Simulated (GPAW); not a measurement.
Crystal: CeC.

```
Ce C
1.0
     0.00000    2.59607    2.59607
     2.59607    0.00000    2.59607
     2.59607    2.59607    0.00000
Ce C
1 1
Cartesian
  0.0000 0.0000 0.0000
  2.5961 2.5961 2.5961
```

The cell comes from a database or a generator and needn't be the stable form of this composition.

* Program: GPAW 26.7.0
* Task: single point
* Functional: PBE
* Potentials or basis: GPAW PAW data sets (gpaw-data 1.2.1)
* Cutoff: 800 eV
* Basis: pw
* k mesh: 9 × 9 × 9
* Occupations: fermi-dirac, width 0.05 eV
* Spin: collinear spin, ferromagnetic start
* Starting moments: [1.0, 0.0] μB

On this cell: pressure 0.0 GPa; net moment 0.00 μB per cell; band gap on the k mesh none (metal or under the smearing width).

The same run follows on a disturbed copy (atoms moved at random, drawn with an rms of 0.05 Å):

```
Ce C
1.0
     0.00000    2.59607    2.59607
     2.59607    0.00000    2.59607
     2.59607    2.59607    0.00000
Ce C
1 1
Direct
  0.00853 0.99727 0.00191
  0.49992 0.50211 0.50278
```

**Question.** What changes?

**Answer.** The energy (extrapolated to zero smearing) moves by +0.0 meV/atom; pressure 0.1 GPa; net moment 0.00 μB per cell; band gap on the k mesh none (metal or under the smearing width).

Caveats: one-centre terms of the f shell are cut off; the magnetic or orbital state may not be the lowest; spin-orbit coupling is left out, which moves the levels of the heavy elements; without U or exact exchange the f levels are misplaced, which can close gaps and shift moments and volumes.

Of two timed runs behind this (PBE single point; inputs of 2 atoms), the shorter took 82 s of wall time and the longer 13 min, on one thread of Arm Neoverse V1. The hosts were shared with other jobs.
